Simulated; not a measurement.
**GeClO (quartet): one geometry, many settings**

Aim: run GeClO (quartet) at one geometry under a spread of methods and options, and see what each costs and gives.

The runs use an electronic-structure code, Gaussian basis; the settings change from run to run.

19 further runs of the same task are left out: 3 for a known fault of the program, 8 that didn't finish, 8 set aside as unsound or not needed. Runs told in other sessions of the task aren't counted.

## Step 1: What is computed

The geometry is a PBE0/def2-TZVP stationary point (not a proven minimum) of the parent state, kept for this charge and spin. No spin-orbit coupling is included. The filled d shell of Ge may be among the frozen orbitals whatever the setting's name suggests.

3 atoms, charge 0, spin multiplicity 4.

Atoms are counted from 1 here; the program's logs count them from 0.

Bond lengths: Cl1–Ge3 2.166 Å, O2–Ge3 1.660 Å. Angles: Cl1–Ge3–O2 119.3°.

## Step 2: BCCD/6-31G

in.yaml

```yaml
crystal:
  periodic: [false, false, false]
  atoms:
    - {symbol: Cl, position_ang: [0.000000, 0.243476, 1.644766]}
    - {symbol: O, position_ang: [0.000000, 0.878551, -1.605214]}
    - {symbol: Ge, position_ang: [0.000000, -0.312338, -0.449193]}
basis:
  gaussian: {orbitals: 6-31G}
magnetization: {spin_polarized: true, initial_magnetization: 3}
hamiltonian: {xc: {name: B3LYP}}
correlation: {method: bccd, electrons: outside_noble_gas}
scf: {omitted_lower_state_checks: [cluster_reference]}
```

Command:

```
> dft run in.yaml --threads 1 --pin off --events-out ev --progress --plain --max-ram 2393MiB
```

The log of the run, shortened:

```text
Functional definition: B3LYP
  name "B3LYP"
  cite "Stephens, Devlin, Chabalowski & Frisch, J. Phys. Chem. 98, 11623 (1994) doi:10.1021/j100096a001"
  cite "Becke, Phys. Rev. A 38, 3098 (1988) doi:10.1103/PhysRevA.38.3098"
  cite "Lee, Yang & Parr, Phys. Rev. B 37, 785 (1988) doi:10.1103/PhysRevB.37.785"
  cite "Vosko, Wilk & Nusair, Can. J. Phys. 58, 1200 (1980) doi:10.1139/p80-159"
[...]
469 factors; integrals over basis functions are off by at most 5.1e-4 eV
[...]
mean field -71074.25780172 eV, -2611.9307983508 hartree, gradient 2.7e-6 eV, S^2 3.754285; 3 other end points of the search recorded, 0 dependent functions left out
20 core orbitals not correlated: weight in the atoms' cores, before any rotation towards them, 0.946 or more for the frozen orbitals, at most 0.050 for the correlated occupied ones
reference -71000.09561129 eV, -2609.2053881217 hartree; 10, 7 occupied and 21, 24 virtual orbitals, 469 factors
second order -4.78838886 eV of doubles, -0.52591949 eV of singles
cycle   1  -5.07157583 eV  change    2.3e-1 eV  update   1.1e-1
[...]
cycle  14  -5.36687649 eV  change    2.8e-6 eV  update   5.8e-6
Total energy: -71005.46248779 eV, -2609.4026171951 hartree
Checks for a lower state left out: cluster_reference
```

Run time: 9 s. Hardware: 1 thread of Arm Neoverse V1, shared host.

From the report: ⟨S²⟩ of the determinant 3.754 (pure quartet: 3.75); correlation -5.3669 eV; largest double amplitude 0.03.

## Step 3: CCSD/6-31G

in.yaml

```yaml
crystal:
  periodic: [false, false, false]
  atoms:
    - {symbol: Cl, position_ang: [0.000000, 0.243476, 1.644766]}
    - {symbol: O, position_ang: [0.000000, 0.878551, -1.605214]}
    - {symbol: Ge, position_ang: [0.000000, -0.312338, -0.449193]}
basis:
  gaussian: {orbitals: 6-31G}
magnetization: {spin_polarized: false, initial_magnetization: 3}
hamiltonian: {xc: {name: PBE}}
correlation: {method: ccsd, electrons: valence}
accuracy: high
scf: {lower_state_search: full}
```

The command is unchanged.

The log of the run, shortened:

```text
Functional definition: PBE
  name "PBE"
  cite "Perdew, Burke & Ernzerhof, Phys. Rev. Lett. 77, 3865 (1996) doi:10.1103/PhysRevLett.77.3865"
  parent pbe
[...]
886 factors; integrals over basis functions are off by at most 4.5e-9 eV
[...]
mean field -71056.92172225 eV, -2611.2937091813 hartree, gradient 3.0e-8 eV, S^2 3.750000; 13 other end points of the search recorded, 0 dependent functions left out
[...]
15 core orbitals not correlated: weight in the atoms' cores, before any rotation towards them, 1.000 or more for the frozen orbitals, at most 0.000 for the correlated occupied ones
reference -70999.03899658 eV, -2609.1665582472 hartree; 15, 12 occupied and 21, 24 virtual orbitals, 886 factors
second order -9.92003119 eV of doubles, -1.19425624 eV of singles
cycle   1  -9.41642796 eV  change     1.7e0 eV  update   1.8e-1
[...]
cycle  27  -10.29717514 eV  change  -4.1e-10 eV  update   1.9e-9
Total energy: -71009.33617172 eV, -2609.5449724539 hartree
```

Wall time 36 s (1 thread of Arm Neoverse V1, shared host).

From the report: correlation -10.2972 eV; T1 0.045; largest double amplitude 0.04. The orbitals are Kohn-Sham ones, so correlation energy and T1 don't compare with those on Hartree-Fock orbitals.

## Step 4: NEVPT2(5,7)/cc-pVDZ

in.yaml

```yaml
crystal:
  periodic: [false, false, false]
  atoms:
    - {symbol: Cl, position_ang: [0.000000, 0.243476, 1.644766]}
    - {symbol: O, position_ang: [0.000000, 0.878551, -1.605214]}
    - {symbol: Ge, position_ang: [0.000000, -0.312338, -0.449193]}
basis:
  gaussian: {orbitals: cc-pVDZ}
magnetization: {spin_polarized: false, initial_magnetization: 3}
correlation: {method: sc_nevpt2, electrons: outside_noble_gas, active_space: {window: {electrons: 5, orbitals: 7}}}
scf: {lower_state_search: full}
```

Launched as before.

The log of the run, shortened:

```text
Functional definition: HF
  name "HF"
  cite "Fock, Z. Phys. 61, 126 (1930) doi:10.1007/BF01340294"
  parent pbe
[...]
654 factors; integrals over basis functions are off by at most 6.0e-4 eV
[...]
mean field -71011.13539115 eV, -2609.6110925483 hartree, gradient 1.2e-6 eV, S^2 3.750000; 18 other end points of the search recorded, 0 dependent functions left out
reference -71011.13539115 eV, -2609.6110925483 hartree; 30, 27 occupied and 29, 32 virtual orbitals, 654 factors
state -71011.98365377 eV, -2609.6422656248 hartree
state -71011.98365377 eV, -2609.6422656248 hartree; corrected -71019.92303455 eV, -2609.9340324871 hartree
state -71011.59740908 eV, -2609.6280713942 hartree
state -71011.59740908 eV, -2609.6280713942 hartree; corrected -71020.06637137 eV, -2609.9393000179 hartree
state -71011.59740908 eV, -2609.6280713942 hartree; corrected -71020.06637137 eV, -2609.9393000179 hartree
state -71011.62016525 eV, -2609.6289076680 hartree
state -71011.62016525 eV, -2609.6289076680 hartree; corrected -71020.11343189 eV, -2609.9410294602 hartree
state -71011.62016525 eV, -2609.6289076680 hartree; corrected -71020.11343189 eV, -2609.9410294602 hartree
the orbitals are reached from a further start. From the first start the search ends at -71011.98360617 eV, -2609.6422638755 hartree
WARN: the results are in doubt because another end's mean lies 0.363 eV lower, and its corrected mean 0.190 eV higher
Total energy: -71020.11343189 eV, -2609.9410294602 hartree
In doubt: another end's mean lies 0.363 eV lower, and its corrected mean 0.190 eV higher
```

It took 47 s on 1 thread of Arm Neoverse V1, shared host.

From the report: 124 determinants; active occupations 1.98, 1.00, 1.00, 1.00, 0.02, 0.00, 0.00. The program marks this result as in doubt; its last lines say why.

## Step 5: All runs side by side

Where basis and cores are those of an earlier UCCSDT(Q)/cc-pVDZ run (-71021.1779 eV), and the records show the same count of frozen orbitals and kind of state, the miss against it is given; a blank cell means that this couldn't be shown. † marks a result that the program doubts.

```
                         level         correlated  functions  energy (eV)  from UCCSDT(Q) (meV)  time
BCCD/6-31G (on B3LYP orbitals)  outside noble gas         51  -71005.4625                         9 s
  CCSD/6-31G (on PBE orbitals)            valence         51  -71009.3362                        36 s
         NEVPT2(5,7)/cc-pVDZ †  outside noble gas         59  -71020.1134                1064.4  47 s
```

## Step 6: Summary of results

| quantity | value |
| --- | --- |
| runs | 3 |
| quickest | BCCD/6-31G (on B3LYP orbitals), 9 s |
| slowest | NEVPT2(5,7)/cc-pVDZ †, 47 s |

What this shows: Total energies in different bases, with other cores or another treatment of relativity can't be set against each other. «valence» and «outside noble gas» are the program's key words; the logs give how many orbitals each freezes, and for Ga to Kr the 3d shell needn't follow the word's plain sense. NEVPT2(5,7)/cc-pVDZ † took 5 times as long as BCCD/6-31G (on B3LYP orbitals); the jobs differ in more than the method.
